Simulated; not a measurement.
# HfO2: interstitial B, part 2 of 3

What does interstitial B do to the electrons of HfO2 (P2_12_12 host)? The defect is relaxed in a supercell and its densities are compared with the perfect crystal's.

DFT PBE, scalar-relativistic, plane waves, PAW. Earlier steps stand in the parts before.

## Step 3: Relaxing the defect cell

Atoms within 3.2 Å of the site are nudged at random by about 0.03 Å, and the nearest get small starting moments, so that symmetry and spin can break.

input.yaml: that of step 2 with these lines changed.

```diff
@@ -7,3 +7,3 @@
     - { symbol: Hf, position: [0.004866, 0.002671, 0.279604] }
-    - { symbol: Hf, position: [0.504866, 0.502671, 0.279604] }
+    - { symbol: Hf, position: [0.5066150581, 0.503666148, 0.2766812364] }
     - { symbol: Hf, position: [0.504866, 0.002671, 0.779604] }
@@ -13,4 +13,4 @@
     - { symbol: Hf, position: [0.245134, 0.024739, 0.997805] }
-    - { symbol: Hf, position: [0.745134, 0.524739, 0.997805] }
-    - { symbol: Hf, position: [0.723066, 0.225261, 0.220396] }
+    - { symbol: Hf, position: [0.7440425794, 0.5220179861, 0.9958313512] }
+    - { symbol: Hf, position: [0.7205787431, 0.224856315, 0.2204744653] }
     - { symbol: Hf, position: [0.223066, 0.725261, 0.220396] }
@@ -21,3 +21,3 @@
     - { symbol: Hf, position: [0.526934, 0.247329, 0.502195] }
-    - { symbol: Hf, position: [0.026934, 0.747329, 0.502195] }
+    - { symbol: Hf, position: [0.0270549871, 0.7449588316, 0.5046357388] }
     - { symbol: O, position: [0.962188, 0.462188, 0.0] }
@@ -34,4 +34,4 @@
     - { symbol: O, position: [0.755473, 0.505473, 0.75] }
-    - { symbol: O, position: [0.494527, 0.244527, 0.25] }
-    - { symbol: O, position: [0.994527, 0.744527, 0.25] }
+    - { symbol: O, position: [0.4906045805, 0.2428569452, 0.2517243487] }
+    - { symbol: O, position: [0.9903360761, 0.7393394289, 0.2429360342] }
     - { symbol: O, position: [0.994527, 0.244527, 0.75] }
@@ -39,6 +39,6 @@
     - { symbol: O, position: [0.279557, 0.104325, 0.488417] }
-    - { symbol: O, position: [0.779557, 0.604325, 0.488417] }
+    - { symbol: O, position: [0.7801242849, 0.602251107, 0.4930759728], spin: 0.5 }
     - { symbol: O, position: [0.779557, 0.104325, 0.988417] }
     - { symbol: O, position: [0.279557, 0.604325, 0.988417] }
-    - { symbol: O, position: [0.970443, 0.45886, 0.324768] }
+    - { symbol: O, position: [0.9745572604, 0.4629994763, 0.3325653524], spin: 0.5 }
     - { symbol: O, position: [0.470443, 0.95886, 0.324768] }
@@ -46,3 +46,3 @@
     - { symbol: O, position: [0.970443, 0.95886, 0.824768] }
-    - { symbol: O, position: [0.615908, 0.29114, 0.011583] }
+    - { symbol: O, position: [0.6156761832, 0.2948139654, 0.01824437], spin: 0.5 }
     - { symbol: O, position: [0.115908, 0.79114, 0.011583] }
@@ -51,5 +51,8 @@
     - { symbol: O, position: [0.134092, 0.145675, 0.175232] }
-    - { symbol: O, position: [0.634092, 0.645675, 0.175232] }
+    - { symbol: O, position: [0.6354283565, 0.6484194353, 0.1803954156], spin: 0.5 }
     - { symbol: O, position: [0.634092, 0.145675, 0.675232] }
     - { symbol: O, position: [0.134092, 0.645675, 0.675232] }
+    - { symbol: B, position: [0.7459486203, 0.5026869878, 0.2572636494], spin: 0.5 }
+magnetization:
+  spin_polarized: true
 basis:
@@ -67,5 +70,10 @@
   stress: false
-  eigenvalues: true
+  eigenvalues: false
   bader: false
-  write_density: true
+  write_density: false
   volumetric_format: npy
+  populations: true
+relax:
+  adjacent_minimum: "off"
+  max_steps: 30
+  f_tol: 0.05
```

Started as:

```
$ dft run input.yaml --threads 4 --pin off --max-ram 10240MiB --backend cpu --events-out ev --progress --plain --runs-dir out
```

The program printed:

```text
settings of this run that can trade accuracy for cost: output.eigenvalues: false. Do not mix this run's numbers with those of runs without the same settings; the input reference describes each key
Warning: RAYON_NUM_THREADS=4 ignored (pool sized by the plan → 4); use --threads N
Engine: dft, aarch64-unknown-linux-gnu
Pseudopotentials: kind: paw
Pseudopotential: Hf, paw, valence charge 26, recommended cutoff 420 eV (normal), Hf.paw
Pseudopotential: O, paw, valence charge 6, recommended cutoff 420 eV (normal), O.paw
Pseudopotential: B, paw, valence charge 3, recommended cutoff 420 eV (normal), B.paw
Functional definition: PBE
  parameter kappa = 0.804
  parameter beta = 0.06672455060314922
  exchange = pbe_x(kappa = kappa, mu = beta*pi^2/3)
  correlation = pbe_c(beta = beta)
Crystal: 49 atoms, lattice volume = 513.331 Å³
Basis set: ecut = 420 eV, 10089 PW (Γ), exchange–correlation on 120×120×120 points (8 copies of the dense FFT grid, shifted against one another)
Bands: 369, of which v1, the nominal top of the filled ones, is band 306 counted from 1 (305 counted from 0)
Symmetry: 1 space group operations
Space group: P1 (ITA 1), of the structure as read, at distance tolerance 8.0e-5 Å
Magnetic group: BNS 1.1 (UNI 1), of the structure as read, at distance tolerance 8.0e-5 Å
k-points: 8
Non-local potential: Hf, projectors of the file, l = 0: 3, l = 1: 2, l = 2: 2, l = 3: 3
Non-local potential: O, projectors of the file, l = 0: 2, l = 1: 2, l = 2: 1
Non-local potential: B, projectors of the file, l = 0: 2, l = 1: 2, l = 2: 1
PAW form: soft (Blöchl's): semilocal exchange-correlation on the pseudo side does not see the compensation charge
PAW one-centre angular grid: Hf, 590 points (default); XC on 64 Gauss nodes
PAW one-centre angular grid: O, 110 points (default); XC on 64 Gauss nodes
PAW one-centre angular grid: B, 110 points (default); XC on 64 Gauss nodes
Initial density: superposition of atomic densities (chi_scale 0.1, normalization cell, long waves kept (reshape's long-wave potential 0.05 eV rms))
Starting moments: Σ|m| = 2.5 μB on 5 of 49 sites
Initial wavefunctions: pseudopotential atomic-orbital guess
Functional: x = pbe(κ = 0.804, μ = 0.2195149727645171), c = pbe(β = 0.06672455060314922)
SCF iter   1: F=—  HF=-269932.222792 eV  |F-HF|=—  |Δ(HF+E_count)|=         —  Δρ=5.13e-2 (↑5.13e-2 ↓4.48e-2)  dr2=4.21e1  dr2_m=4.94e-1  M=0.998 μB ∫|m|=1.247 μB  β_m=0.30  ethr=3.10e-3  ⟨swp⟩=5.0  Hψ=17215  notcnv=0  defer=418
Mixer restart at iter 1: flushing history
preconditioner: auto → Resta (q_TF=auto, 2.809 Å⁻¹)  ε∞=5.3  [insulator: Δε(μ)=0.078 eV  Ē_g=18.925 eV  σ=0.050 eV  W_gap=0.71  n_scr=192 (ndim 8)  ℏωp=39.4 eV  f_vac=0.000  D(μ)=2.47/eV (n_scr^D=12)  ε∞_Penn≈5.3]
spin=Collinear: Resta preconditioning applied to the charge; magnetization (m = ρ↑ − ρ↓) channel mixes plain (no charge-response kernel on spin).
SCF iter   2: F=—  HF=-269925.558310 eV  |F-HF|=—  |Δ(HF+E_count)|=    6.66e0  Δρ=3.15e-2 (↑3.15e-2 ↓2.88e-2)  dr2=1.62e1  dr2_m=3.27e-1  M=1.000 μB ∫|m|=1.178 μB  β_m=0.49  ethr=3.10e-3  ⟨swp⟩=3.0  Hψ=11532  notcnv=0  defer=915
SCF iter   3: F=—  HF=-269927.356489 eV  |F-HF|=—  |Δ(HF+E_count)|=    1.80e0  Δρ=1.39e-2 (↑1.22e-2 ↓1.39e-2)  dr2=3.20e0  dr2_m=7.20e-2  M=1.000 μB ∫|m|=1.087 μB  β_m=0.58  ethr=2.65e-3  ⟨swp⟩=2.0  Hψ=7557  notcnv=0  defer=915
SCF iter   4: F=—  HF=-269928.837696 eV  |F-HF|=—  |Δ(HF+E_count)|=    1.48e0  Δρ=4.85e-3 (↑4.85e-3 ↓4.67e-3)  dr2=3.42e-1  dr2_m=3.82e-3  M=1.000 μB ∫|m|=1.056 μB  β_m=0.64  ethr=5.24e-4  ⟨swp⟩=2.7  Hψ=11843  notcnv=0  defer=905
SCF iter   5: F=—  HF=-269928.904732 eV  |F-HF|=—  |Δ(HF+E_count)|=   6.70e-2  Δρ=2.03e-3 (↑2.03e-3 ↓2.02e-3)  dr2=7.41e-2  dr2_m=7.17e-4  M=1.000 μB ∫|m|=1.051 μB  β_m=0.82  ethr=5.60e-5  ⟨swp⟩=2.0  Hψ=9367  notcnv=0  defer=905
SCF iter   6: F=—  HF=-269928.924732 eV  |F-HF|=—  |Δ(HF+E_count)|=         —  Δρ=6.33e-4 (↑6.33e-4 ↓6.30e-4)  dr2=6.36e-3  dr2_m=1.09e-5  M=1.000 μB ∫|m|=1.051 μB  β_m=0.82  ethr=1.21e-5  ⟨swp⟩=2.0  Hψ=10871  notcnv=0  defer=905
Mixer restart at iter 6: flushing history
SCF iter   7: F=—  HF=-269928.927155 eV  |F-HF|=—  |Δ(HF+E_count)|=   2.42e-3  Δρ=5.09e-4 (↑5.09e-4 ↓5.08e-4)  dr2=3.79e-3  dr2_m=4.39e-6  M=1.000 μB ∫|m|=1.052 μB  β_m=0.69  ethr=1.04e-6  ⟨swp⟩=2.0  Hψ=10792  notcnv=0  defer=905
SCF iter   8: F=—  HF=-269928.924411 eV  |F-HF|=—  |Δ(HF+E_count)|=   2.74e-3  Δρ=1.34e-4 (↑1.32e-4 ↓1.34e-4)  dr2=4.71e-4  dr2_m=2.09e-6  M=1.000 μB ∫|m|=1.052 μB  β_m=0.77  ethr=6.21e-7  ⟨swp⟩=2.0  Hψ=10776  notcnv=0  defer=905
SCF iter   9: F=—  HF=-269928.924480 eV  |F-HF|=—  |Δ(HF+E_count)|=   6.93e-5  Δρ=1.35e-4 (↑1.35e-4 ↓1.35e-4)  dr2=3.22e-4  dr2_m=7.57e-7  M=1.000 μB ∫|m|=1.052 μB  β_m=0.65  ethr=7.71e-8  ⟨swp⟩=2.0  Hψ=10760  notcnv=0  defer=905
SCF iter  10: F=-269928.924434 eV  HF=-269928.924426 eV  |F-HF|=7.61e-6  |Δ(HF+E_count)|=   5.40e-5  Δρ=3.02e-5 (↑3.02e-5 ↓2.98e-5)  dr2=2.45e-5  dr2_m=3.38e-7  M=1.000 μB ∫|m|=1.052 μB  ethr=1.02e-8  ⟨swp⟩=2.0  Hψ=19104  notcnv=0
SCF 1 converged in 10 iterations: F = -269928.924434 eV  dr2 = 2.45e-5
relax step   1: F+E_penalty+E_count = -269928.92443403 eV  Δ(F+E_penalty+E_count) = +0.000e0 eV  max|allowed force component| = 3.924e0 eV/Å  Δτ_max = 0.0000 Å  (10 SCF iters, dr2 threshold 6.25e-5 eV, accepted)
[... 13 lines left out ...]
relax step   2: F+E_penalty+E_count = -269929.94860011 eV  Δ(F+E_penalty+E_count) = -1.024e0 eV  max|allowed force component| = 9.122e-1 eV/Å  Δτ_max = 0.1943 Å  (6 SCF iters, dr2 threshold 1.00e-4 eV, accepted)
[... 32 lines left out ...]
relax step   5: F+E_penalty+E_count = -269932.44429744 eV  Δ(F+E_penalty+E_count) = -7.184e-1 eV  max|allowed force component| = 1.237e0 eV/Å  Δτ_max = 0.1938 Å  (7 SCF iters, dr2 threshold 1.00e-4 eV, accepted)
[... 54 lines left out ...]
relax step  10: F+E_penalty+E_count = -269933.73720776 eV  Δ(F+E_penalty+E_count) = -1.979e-1 eV  max|allowed force component| = 3.673e-1 eV/Å  Δτ_max = 0.2000 Å  (6 SCF iters, dr2 threshold 1.00e-4 eV, accepted)
[... 30 lines left out ...]
relax step  13: F+E_penalty+E_count = -269933.85710882 eV  Δ(F+E_penalty+E_count) = -1.568e-3 eV  max|allowed force component| = 2.921e-2 eV/Å  Δτ_max = 0.0100 Å  (7 SCF iters, accepted)
SCF converged after 7 iterations
Magnetization: 1.0000 μB (306.0000 up, 305.0000 down)
Absolute magnetization: 1.0846 μB (∫|ρ↑−ρ↓|, with the PAW one-centre terms)
Spin contamination: 0.0039 ħ² per cell (⟨S²⟩ above its minimum at these occupations)
Per-site moments (μB) at R_I (Å): [(0.0004529416391234016, 0.8321314969614123), (0.08652545214215113, 0.8386365575326209), (0.0023504393066760545, 0.8323743595066667), (0.0005900406718022329, 0.829013775495766), (0.0059499177838521905, 0.8301549098662916), (0.0006106245094749015, 0.8098524129206373), (0.00035293467080404475, 0.812196751030529), (-0.002273525079501342, 0.82704859849567), (0.0009093854881641307, 0.8259236539836944), (0.0029410167836855677, 0.8184415105964942), (0.0021761023033198814, 0.8357295068788716), (0.0006802812939923386, 0.8248054106542044), (0.0010474246658578185, 0.8137277949441281), (0.0009899773626524243, 0.8231159936032462), (0.0007176835749744979, 0.817965217172371), (0.04026064671183742, 0.8799123723537515), (0.0006963934096870964, 0.8621893543234048), (0.00016200307201717152, 0.8620914272445457), (0.009420661252836263, 0.8429396937595167), (0.02179841454019979, 0.8799123723537515), (0.0019054345841953214, 0.8386365575326209), (0.0013314847778169712, 0.8766966856154512), (1.8361826493929915e-5, 0.8758819822149361), (0.00022693993826071904, 0.8824657253388517), (0.0003806531311654453, 0.8633025481934253), (0.005565228673626339, 0.8403060618064128), (0.002360964155499395, 0.8779841091641376), (-0.0006163476178191081, 0.8617521401039763), (0.0031393624351926663, 0.8470423095266855), (0.013320972106085438, 0.8422015806329952), (0.0007072688210269569, 0.8598643201751638), (0.0003208154005939478, 0.8578658533180497), (0.0005711584001515104, 0.817965217172371), (0.022875027388003486, 0.6198059312775984), (0.0008211925165951457, 0.8137277949441281), (0.0003892398980046054, 0.8231159936032462), (0.000382815053387785, 0.8259236539836944), (0.00048716417682241126, 0.8184415105964942), (0.004631832314426515, 0.8357295068788716), (0.0034115608488573743, 0.8248054106542044), (0.022082344496739775, 0.82704859849567), (5.628681591729206e-5, 0.812196751030529), (0.0005623484667513367, 0.8098524129206373), (-0.00028560601881244573, 0.8301549098662916), (0.002408954746225287, 0.8321314969614123), (0.02390076773465616, 0.6006045624799016), (0.00019757015956202225, 0.8323743595066667), (0.00198629124014097, 0.829013775495766), (0.10639269309593992, 0.6006045624799016)]
Free energy (F): -269933.857109 eV
Harris-Foulkes:  -269933.857109 eV  (|F-HF|=4.89e-9)
Internal energy: -269933.857109 eV  (E = F + TS)
E sigma→0 (E₀):  -269933.857109 eV
Fermi energy:    19.035340 eV
--- Per-component energies (eV) ---
  E_band       = 1158.610011
  E_kinetic    = 12469.661982
  E_local      = -91837.699399  (includes V_loc(G=0)·N_el)
  E_nonlocal   = -18331.442631
  E_hartree    = 42283.911826
  E_xc         = -7215.290919
  E_vxc        = -7340.548381  (∫ρ·V_xc dr)
  E_paw        = -115986.204233  (= ΣΔE_a)
  E_vpaw       = 21630.735305  (= ΣTr[D̂ρ^β])
  E_aug_tail   = 0.079743  (compensation charges beyond the density's cutoff)
  E_ewald      = -91316.873478
  E_smearing   = -0.000000  (= −TS)
  E_closure    = -0.000000  (closes the sum)
  Σ components = -269933.857109   (vs F -269933.857109, Δ=0.00e0)
--- Forces (eV/Å), atoms counted from 1 ---
  atom   1  Hf     0.00642894    -0.00055467    -0.00757006
  atom   2  Hf    -0.00191623    -0.00778355    -0.02333282
  atom   3  Hf     0.01620874    -0.00118211    -0.01794924
  atom   4  Hf    -0.00099801     0.00611834     0.01455079
  atom   5  Hf     0.00884435    -0.01556722     0.01987486
  atom   6  Hf     0.00430456     0.00275350    -0.00534609
  atom   7  Hf    -0.00532838     0.00306336     0.01561917
  atom   8  Hf     0.01651901     0.01332351    -0.01273133
  atom   9  Hf    -0.00402236     0.00019204    -0.00724573
  atom  10  Hf    -0.00600409    -0.00221551    -0.00846873
  atom  11  Hf     0.00060435     0.00169670     0.00329208
  atom  12  Hf    -0.00497733     0.00453214    -0.01231368
  atom  13  Hf     0.00534813     0.00165541     0.00589216
  atom  14  Hf    -0.01115809     0.00365173    -0.00617534
  atom  15  Hf     0.00854980    -0.01019509     0.00113805
  atom  16  Hf    -0.01732135    -0.00580549    -0.00766624
  atom  17  O      0.00549451     0.00208212    -0.00467073
  atom  18  O      0.00289242    -0.00552732     0.00615624
  atom  19  O      0.00605862     0.00792158     0.00083393
  atom  20  O      0.00495347    -0.01724745    -0.01495556
  atom  21  O      0.00037118    -0.00025894     0.00170071
  atom  22  O     -0.00131345    -0.01459818     0.01975730
  atom  23  O     -0.00247045     0.00382153    -0.00543680
  atom  24  O     -0.00228283     0.00351620     0.00387022
  atom  25  O      0.00953145     0.00256168    -0.01040399
  atom  26  O     -0.00284022    -0.00584083    -0.00547665
  atom  27  O     -0.00078685     0.00296121     0.00546273
  atom  28  O     -0.00878922    -0.01468274     0.01584342
  atom  29  O      0.00065320     0.00553946    -0.00273335
  atom  30  O     -0.00742934     0.01095129     0.02334345
  atom  31  O     -0.00168454    -0.00124350    -0.00071345
  atom  32  O     -0.00319474    -0.00605161     0.00440186
  atom  33  O     -0.00192765    -0.00012949     0.00420590
  atom  34  O      0.02672836     0.01286096    -0.01510213
  atom  35  O     -0.00059090     0.00715125     0.00201892
  atom  36  O      0.00140326     0.00358153    -0.00012450
  atom  37  O     -0.00275354     0.00441157    -0.00677042
  atom  38  O     -0.00050524     0.00537318     0.00498307
  atom  39  O     -0.00550818    -0.00410261    -0.00999756
  atom  40  O      0.00592012    -0.00497949    -0.00133587
  atom  41  O     -0.01005866     0.00200407    -0.01050379
  atom  42  O     -0.00359397     0.00098701    -0.00284140
  atom  43  O     -0.00314157     0.00261525     0.00007928
  atom  44  O     -0.00296667    -0.00178940     0.00431199
  atom  45  O     -0.00381519    -0.00189702     0.00608004
  atom  46  O      0.00265747     0.02921146     0.00695097
  atom  47  O     -0.00318195     0.00077169     0.00959069
  atom  48  O      0.00367417     0.00515415    -0.00616490
  atom  49  B     -0.01662447    -0.02882685     0.02599852
  max |Σ_I F_I| component: 7.40e-5 eV/Å
--- Relaxed structure (13 steps of the walk, 13 accepted, 0 SCFs on fresh bases) ---
  F+E_penalty+E_count = -269933.85710882 eV   max|allowed force component| = 2.921e-2 eV/Å
  atoms:
    - { symbol: Hf, position: [0.016095674478238675, 0.009469497672186716, 0.28050552985835575] }
    - { symbol: Hf, position: [0.45155593040020453, 0.4451386439645178, 0.26424423619107007] }
    - { symbol: Hf, position: [0.5178491664601313, -0.009013439029245784, 0.7661768280552291] }
    - { symbol: Hf, position: [0.0010152504851969335, 0.4930323395580225, 0.7693583589250048] }
    - { symbol: Hf, position: [0.7404703365897274, 0.016530426854197408, 0.4930747409859432] }
    - { symbol: Hf, position: [0.23592315709384706, 0.5241259462409952, 0.49847379464188285] }
    - { symbol: Hf, position: [0.24484086804836763, 0.0019237554214235342, 0.9775483763342454] }
    - { symbol: Hf, position: [0.7602979334663226, 0.5155327299636268, 1.0126930410535535] }
    - { symbol: Hf, position: [0.7218036923414967, 0.2176158030253198, 0.2120118923434331] }
    - { symbol: Hf, position: [0.2316763136184126, 0.716003371770126, 0.20824168185377537] }
    - { symbol: Hf, position: [0.23317893215709704, 0.22728817697011885, 0.7215101947541553] }
    - { symbol: Hf, position: [0.720709936322961, 0.730731599962392, 0.7395769463837681] }
    - { symbol: Hf, position: [0.018303737376448734, 0.2289930712625576, -0.01573660553253735] }
    - { symbol: Hf, position: [0.5299286763793628, 0.7480846320737212, 0.013287152330587568] }
    - { symbol: Hf, position: [0.5329910883797175, 0.24691324784126306, 0.5052346441379287] }
    - { symbol: Hf, position: [0.03386733095043434, 0.7504388973591021, 0.48696653161967973] }
    - { symbol: O, position: [0.9620967441344417, 0.4492899097813378, -0.008109035483696236] }
    - { symbol: O, position: [0.4634070430061536, 0.9490170329887975, -0.007985782986578649] }
    - { symbol: O, position: [0.46251018407239053, 0.46390052025003714, 0.5069237943339182] }
    - { symbol: O, position: [0.9675250658598566, 0.9634672000906126, 0.49589315900900754] }
    - { symbol: O, position: [0.28067505095253753, 0.27047840848965665, -0.01255611570397007] }
    - { symbol: O, position: [0.7902390697496228, 0.7811308003260082, 0.013036774040507588] }
    - { symbol: O, position: [0.789912107617396, 0.2847446823238732, 0.4925968440752769] }
    - { symbol: O, position: [0.2921089120780297, 0.783055722117217, 0.4921157120708715] }
    - { symbol: O, position: [0.766402475544012, 0.010257003015855193, 0.24941352496274388] }
    - { symbol: O, position: [0.23398636201230785, 0.4878484013649021, 0.24222099853499748] }
    - { symbol: O, position: [0.2633198633112992, 0.002352421997727727, 0.7400861483745281] }
    - { symbol: O, position: [0.7621337688893743, 0.5110179328015043, 0.7422776391252035] }
    - { symbol: O, position: [0.49031134369610796, 0.22272764304134113, 0.24157745339464318] }
    - { symbol: O, position: [1.0320698492210052, 0.7657948386424798, 0.24630682682926772] }
    - { symbol: O, position: [0.9943349110188264, 0.2343563875128891, 0.741704040509642] }
    - { symbol: O, position: [0.4765809302631957, 0.7203556035238983, 0.7542570950952705] }
    - { symbol: O, position: [0.288715039271044, 0.1175611950476885, 0.4994068536895345] }
    - { symbol: O, position: [0.7542789957262144, 0.6158469108284386, 0.4512486988507802] }
    - { symbol: O, position: [0.7840953265448425, 0.08351827399593117, 0.9859058900333402] }
    - { symbol: O, position: [0.27356024558860936, 0.5859954801222803, 0.9731814539407802] }
    - { symbol: O, position: [0.9619936893689056, 0.4607757227272781, 0.31614983140398367] }
    - { symbol: O, position: [0.47299803527385864, 0.9581588213859356, 0.3241868427836311] }
    - { symbol: O, position: [0.4908430854876297, 0.4666868292143141, 0.8597750956324123] }
    - { symbol: O, position: [0.9757575128086582, 0.9421214691192699, 0.8212007454013244] }
    - { symbol: O, position: [0.6143128741885661, 0.2638324105230316, -0.0070725272660389915] }
    - { symbol: O, position: [0.11817288340648335, 0.7763267676264658, -0.0012741607134346133] }
    - { symbol: O, position: [0.11868359151019481, 0.29460705473957494, 0.5159436418607376] }
    - { symbol: O, position: [0.6399562021717085, 0.8628461813441758, 0.6059331642893823] }
    - { symbol: O, position: [0.15400426694185956, 0.151307068511414, 0.17727010521953263] }
    - { symbol: O, position: [0.5941061915335887, 0.7105047176245727, 0.262056195137513] }
    - { symbol: O, position: [0.6428869233558259, 0.16542723552824767, 0.6804050094987019] }
    - { symbol: O, position: [0.12125802726820853, 0.6458090130482523, 0.6650230768368167] }
    - { symbol: B, position: [0.7181681331792787, 0.6358842660346705, 0.28156159808329534] }
--- Löwdin populations: 49 sites ---
  site symbol       q [e]    m [muB]
     0     Hf     24.5896     0.0016
     1     Hf     24.7386     0.2499
     2     Hf     24.6050     0.0065
     3     Hf     24.6097     0.0015
     4     Hf     24.6022     0.0173
     5     Hf     24.6220     0.0047
     6     Hf     24.6070     0.0016
     7     Hf     24.6844     0.0001
     8     Hf     24.6015     0.0026
     9     Hf     24.6160     0.0083
    10     Hf     24.5794     0.0042
    11     Hf     24.6027     0.0029
    12     Hf     24.5980     0.0039
    13     Hf     24.6005     0.0027
    14     Hf     24.6242     0.0030
    15     Hf     24.6893     0.1010
    16      O      6.6501     0.0009
    17      O      6.6437     0.0001
    18      O      6.6385     0.0117
    19      O      6.6497     0.0238
    20      O      6.6246     0.0023
    21      O      6.6526     0.0015
    22      O      6.6594     0.0001
    23      O      6.6487     0.0006
    24      O      6.6244     0.0001
    25      O      6.6074     0.0073
    26      O      6.6267     0.0039
    27      O      6.6420    -0.0010
    28      O      6.6109     0.0044
    29      O      6.5873     0.0134
    30      O      6.6217     0.0007
    31      O      6.6124     0.0004
    32      O      6.6517     0.0007
    33      O      6.5266     0.0322
    34      O      6.6583     0.0009
    35      O      6.6671     0.0004
    36      O      6.6632     0.0009
    37      O      6.6570     0.0005
    38      O      6.6660     0.0052
    39      O      6.6617     0.0032
    40      O      6.6421     0.0230
    41      O      6.6477     0.0000
    42      O      6.6579     0.0005
    43      O      6.6538    -0.0001
    44      O      6.6807     0.0031
    45      O      6.5169     0.0346
    46      O      6.6442     0.0003
    47      O      6.6594     0.0026
    48      B      3.1475     0.3902
  spilling = 0.002501 (of n_electrons = 611.000000)
settings of this run that can trade accuracy for cost: output.eigenvalues: false. Do not mix this run's numbers with those of runs without the same settings; the input reference describes each key
```

It took 17 min on 4 threads of Arm Neoverse V2, shared host; peak memory 4.9 GiB.

| step | energy from step 1 (eV) | largest force component (eV/Å) |
| --- | --- | --- |
| 1 | 0.000 | 3.924 |
| 2 | -1.024 | 0.912 |
| 3 | -1.865 | 2.923 |
| 4 | -2.801 | 2.897 |
| 5 | -3.520 | 1.237 |
| 6 | -3.845 | 0.619 |
| 7 | -4.112 | 0.656 |
| 8 | -4.382 | 0.590 |
| 9 | -4.615 | 0.437 |
| 10 | -4.813 | 0.367 |
| 11 | -4.903 | 0.331 |
| 12 | -4.931 | 0.089 |
| 13 | -4.933 | 0.029 |

[end of part 2 of 3]
